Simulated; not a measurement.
Geometry optimisation, DFT PBE, scalar-relativistic, plane waves, PAW.

Input file:

```yaml
accuracy: low
crystal:
  lattice:
    - [5.6738, 0.0, 0.0]
    - [0.0, 5.6903, 0.0]
    - [0.0, 0.0, 20.96375]
  atoms:
    - { symbol: Ba, position: [0.0, 0.0, 0.0477014] }
    - { symbol: Ti, position: [0.5, 0.0124, 0.1427583] }
    - { symbol: O, position: [0.5, 0.9874, 0.0477014] }
    - { symbol: O, position: [0.2567, 0.24854, 0.1427583] }
    - { symbol: O, position: [0.7433, 0.24854, 0.1427583] }
    - { symbol: Ba, position: [0.5, 0.5, 0.0477014] }
    - { symbol: Ti, position: [0.0, 0.5124, 0.1427583] }
    - { symbol: O, position: [0.0, 0.4874, 0.0477014] }
    - { symbol: O, position: [0.7567, 0.74854, 0.1427583] }
    - { symbol: O, position: [0.2433, 0.74854, 0.1427583] }
    - { symbol: Ba, position: [0.0, 0.0, 0.2378153] }
    - { symbol: Ti, position: [0.5, 0.0124, 0.3328722] }
    - { symbol: O, position: [0.5, 0.9874, 0.2378153] }
    - { symbol: O, position: [0.2567, 0.24854, 0.3328722] }
    - { symbol: O, position: [0.7433, 0.24854, 0.3328722] }
    - { symbol: Ba, position: [0.5, 0.5, 0.2378153] }
    - { symbol: Ti, position: [0.0, 0.5124, 0.3328722] }
    - { symbol: O, position: [0.0, 0.4874, 0.2378153] }
    - { symbol: O, position: [0.7567, 0.74854, 0.3328722] }
    - { symbol: O, position: [0.2433, 0.74854, 0.3328722] }
    - { symbol: Ba, position: [0.0, 0.0, 0.4279292] }
    - { symbol: Ti, position: [0.5, 0.0124, 0.5229861] }
    - { symbol: O, position: [0.5, 0.9874, 0.4279292] }
    - { symbol: O, position: [0.2567, 0.24854, 0.5229861] }
    - { symbol: O, position: [0.7433, 0.24854, 0.5229861] }
    - { symbol: Ba, position: [0.5, 0.5, 0.4279292] }
    - { symbol: Ti, position: [0.0, 0.5124, 0.5229861] }
    - { symbol: O, position: [0.0, 0.4874, 0.4279292] }
    - { symbol: O, position: [0.7567, 0.74854, 0.5229861] }
    - { symbol: O, position: [0.2433, 0.74854, 0.5229861] }
    - { symbol: C, position: [0.0984237, 0.9306068, 0.5668714] }
    - { symbol: O, position: [0.0984237, 0.9306068, 0.622205] }
basis:
  ecutwfc: 420.0
kpoints:
  mp_grid: { grid: [2, 2, 1] }
hamiltonian:
  xc: pbe
  pseudopotentials: { kind: paw, paw: { folder: soft_1 } }
scf:
  occupations: { method: fermi_dirac, width: 0.02 }
  lower_state_search: "off"
relax:
  f_tol: 0.08
  max_steps: 25
  adjacent_minimum: "off"
  constraints: [{ sites: [0, 2, 5, 7] }]
```

Run as:

```bash
$ dft run input.yaml --threads 2 --pin off --max-ram 5120MiB --backend cpu --events-out ev --progress --plain --runs-dir out
```

Problem. Where does it end, and by what steps?

Solution. The run ended unconverged. Limits of this set-up: coarse k mesh, slab without dipole correction, no dispersion correction for a molecule that may bind weakly, low accuracy level. After 24 steps the energy has fallen by 3.356 eV; C31 moved furthest, 2.72 Å. Parted: Ba21–C31 (2.99 → 5.48 Å), Ti22–C31 (2.50 → 4.59 Å), Ti27–C31 (2.61 → 4.30 Å), O30–C31 (1.61 → 3.88 Å).

```csv
step,energy less start (eV),largest force component (eV/Å),accepted
0,0.0000,2.748,yes
1,-0.9190,1.794,yes
2,-1.4083,1.938,yes
3,-1.7475,0.844,yes
4,-1.8651,0.661,yes
5,-1.9516,0.543,yes
6,-2.0435,1.237,yes
7,-2.2130,1.654,yes
8,-2.4620,2.872,yes
9,-2.8143,1.579,yes
10,-3.0756,0.780,yes
11,-1.6151,17.280,no
12,-3.1494,0.597,yes
13,-3.1988,0.407,yes
14,-3.2315,1.097,yes
15,-3.2598,0.875,yes
16,-3.2864,0.724,yes
17,-3.3145,0.245,yes
18,-3.3366,0.280,yes
19,-3.3285,0.187,no
20,-3.3497,0.089,yes
21,-3.3516,0.126,yes
22,-3.3477,1.225,no
23,-3.3535,0.135,yes
24,-3.3561,0.118,yes
```

```xyz
32
Lattice="5.6738 0.0000 0.0000 0.0000 5.6903 0.0000 0.0000 0.0000 20.9638" Properties=species:S:1:pos:R:3
Ba 0.000 0.000 1.000
Ti 2.838 0.057 2.887
O 2.837 5.619 1.000
O 1.427 1.318 2.916
O 4.250 1.317 2.915
Ba 2.837 2.845 1.000
Ti 0.000 2.902 2.887
O 0.000 2.773 1.000
O 4.262 4.162 2.916
O 1.412 4.162 2.916
Ba 0.002 0.004 5.000
Ti 2.839 0.082 6.947
O 2.839 5.610 4.993
O 1.441 1.295 6.989
O 4.238 1.295 6.989
Ba 2.838 2.848 5.012
Ti 0.002 2.927 6.946
O 0.001 2.765 4.992
O 4.277 4.140 6.990
O 1.400 4.141 6.988
Ba 0.004 -0.019 9.118
Ti 2.845 0.064 10.899
O 2.840 5.594 9.027
O 1.455 1.231 11.050
O 4.232 1.240 11.041
Ba 2.839 2.828 9.110
Ti -0.001 2.907 10.894
O 0.002 2.750 9.023
O 4.287 4.083 11.044
O 1.388 4.075 11.047
C 0.156 5.145 14.566
O 1.272 4.940 14.643
```

Run time: 7.5 min on 2 threads of Arm Neoverse V1 (shared host), peak memory 1.6 GiB.
